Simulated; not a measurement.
# GaH₃+ (doublet): inputs that go wrong at distance Ga1–H3 = 1.702 Å

2 inputs are run for GaH₃+ (doublet) as typed; the log has to tell whether the result can be used and what must change.

Method: the settings change from run to run; program: unnamed code, Gaussian basis.

21 further runs of the same task are left out: 10 for a known fault of the program, 6 that didn't finish, 5 set aside as unsound or not needed.

## 1. The geometry

The geometry derives from a PBE0/def2-TZVP stationary point (not a proven minimum). One bond is set to the value named and the two fragments are kept rigid. No spin-orbit coupling is included. The filled d shell of Ga may be among the frozen orbitals whatever the setting's name suggests; the logs give the count.

4 atoms, charge 1, spin multiplicity 2.

Atoms are counted from 1 here; the program's logs count them from 0.

Bond lengths: Ga1–H3 1.702 Å, Ga1–H4 1.532 Å. Angles: H3–Ga1–H4 170.9°.

Coordinates:

```
Ga    0.0000    0.0251    0.0023
H     0.0000   -2.0474    0.0023
H     0.0000    0.1608   -1.6942
H     0.0000    0.1472    1.5295
```

## 2. Try 1

in.yaml reads:

```yaml
crystal:
  periodic: [false, false, false]
  atoms:
    - {symbol: Ga, position_ang: [0.000000, 0.025145, 0.002347]}
    - {symbol: H, position_ang: [0.000000, -2.047446, 0.002347]}
    - {symbol: H, position_ang: [0.000000, 0.160796, -1.694238]}
    - {symbol: H, position_ang: [0.000000, 0.147250, 1.529517]}
basis:
  gaussian: {orbitals: cc-pVTZ}
total_charge: 1
magnetization: {spin_polarized: false, initial_magnetization: 1}
correlation: {method: fic_mrcisd_q, electrons: valence}
scf: {lower_state_search: light}
output: {forces: true}
```

Launch:

```sh
dft run in.yaml --threads 1 --pin off --events-out ev --progress --plain --max-ram 2393MiB
```

Output:

```text
Error: this correlation method needs an active space: name one as the reference
```

Wall time 0.03 s (1 thread of Arm Neoverse V1, shared host).

**Diagnosis.** The run was refused. This method needs an active space and has none. Fix: add an active_space block.

## 3. Try 2

in.yaml reads:

```yaml
crystal:
  periodic: [false, false, false]
  atoms:
    - {symbol: Ga, position_ang: [0.050000, -1.997446, 0.302347]}
    - {symbol: H, position_ang: [0.000000, -2.047446, 0.002347]}
    - {symbol: H, position_ang: [0.000000, 0.160796, -1.694238]}
    - {symbol: H, position_ang: [0.000000, 0.147250, 1.529517]}
basis:
  gaussian: {orbitals: 6-31G}
total_charge: 1
magnetization: {spin_polarized: false, initial_magnetization: 1}
correlation: {method: mp2, electrons: all}
output: {forces: true}
```

Launched as before.

Output, shortened:

```text
Functional definition: HF
  name "HF"
  cite "Fock, Z. Phys. 61, 126 (1930) doi:10.1007/BF01340294"
  parent pbe
[...]
349 factors; integrals over basis functions are off by at most 4.2e-4 eV
[...]
mean field -52096.68180917 eV, -1914.5177440876 hartree, gradient 2.7e-6 eV, S^2 0.750000; 1 other end points of the search recorded, 0 dependent functions left out
[...]
unrestricted determinant -52097.28685595 eV, -1914.5399791467 hartree, S^2 1.4889
reference -52096.68180917 eV, -1914.5177440876 hartree; 17, 16 occupied and 18, 19 virtual orbitals, 349 factors
second order -6.79015228 eV of doubles, -0.00072712 eV of singles
[...]
Total energy: -52103.47268856 eV, -1914.7673043023 hartree
Atom 0 at     0.050000    -1.997446     0.302347 Å, force   338.231066   343.849313  2033.282781 eV/Å
Atom 1 at     0.000000    -2.047446     0.002347 Å, force  -338.359061  -341.322763 -2032.197108 eV/Å
Atom 2 at     0.000000     0.160796    -1.694238 Å, force     0.000202     0.004721    -0.023262 eV/Å
Atom 3 at     0.000000     0.147250     1.529517 Å, force     0.127793    -2.531271    -1.062411 eV/Å
Dipole moment:     0.023179    -0.209599    -0.015346 e Å
```

It took 0.93 s on 1 thread of Arm Neoverse V1, shared host.

Diagnosis: The run converged, which proves nothing about the input. One atom lies on top of another. The shortest distance is 0.31 Å, against 1.53 Å in the geometry of step 1. Its energy belongs to another geometry. Fix: restore its position.

## 4. Summary

```csv
try,level,ended,cause,time
1,'fic_mrcisd_q'/cc-pVTZ,refused,this method needs an active space and has none,0.03 s
2,MP2 on ROHF/6-31G,converged,one atom lies on top of another,0.93 s
```

1 refused, 1 converged. The input that converges on a wrong geometry or spin is the dangerous one: no error points at it, so geometry and ⟨S²⟩ have to be checked.
